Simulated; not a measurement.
# Na2CdO2: the cost of one run

Method: DFT PBE, scalar-relativistic, plane waves, PAW.

1 further run of the same task is left out (it didn't finish).

### Step 1. The system as given

The structure is trigonal, space group P-3m1 (No. 164). Conventional cell: a = 3.563 Å, b = 3.563 Å, c = 6.154 Å, α = 90.00°, β = 90.00°, γ = 120.00°. Cd (site symmetry -3m) is surrounded by 6 O at 2.51 Å. O (site symmetry 3m) has 4 Na at 2.17 to 2.58 Å and 3 Cd at 2.51 Å as nearest neighbours.

As a file:

```
CELL_PARAMETERS angstrom
3.56303 0.00000 0.00000
-1.78151 3.08567 0.00000
0.00000 0.00000 6.15381
ATOMIC_POSITIONS crystal
Na 0.66667 0.33333 0.34785
Na 0.33333 0.66667 0.65215
Cd 0.00000 0.00000 0.00000
O 0.66667 0.33333 0.76642
O 0.33333 0.66667 0.23358
```

The cell is invented: species swapped into a database cell of MgZn2N2 (P-3m1, No. 164), with Cd on the Mg sites, Na on the Zn sites and O on the N sites. The dimensions are guesses.

### Step 2. Probe: one point on a coarse mesh

input.yaml

```yaml
crystal:
  lattice:
    - [3.56302928, 0.0, 0.0]
    - [-1.78151464, 3.08567387, 0.0]
    - [0.0, 0.0, 6.15381386]
  atoms:
    - { symbol: Na, position: [0.66666667, 0.33333333, 0.34784842] }
    - { symbol: Na, position: [0.33333333, 0.66666667, 0.65215158] }
    - { symbol: Cd, position: [0.0, 0.0, 0.0] }
    - { symbol: O, position: [0.66666667, 0.33333333, 0.76641613] }
    - { symbol: O, position: [0.33333333, 0.66666667, 0.23358387] }
basis:
  ecutwfc: 420
kpoints:
  mp_grid: { grid: [6, 6, 4] }
hamiltonian:
  xc: pbe
scf:
  occupations: { method: gaussian, width: 0.1 }
  lower_state_search: "off"
output:
  forces: true
  stress: true
  eigenvalues: true
```

Started as:

```
dft run input.yaml --threads 1 --pin off --max-ram 2560MiB --backend cpu --events-out ev --progress --plain --runs-dir out
```

**Question.** How long does this run take on 1 thread of Arm Neoverse V2, shared host, and how much memory does it need?

About 1.9 s, with a peak of 0.33 GiB.
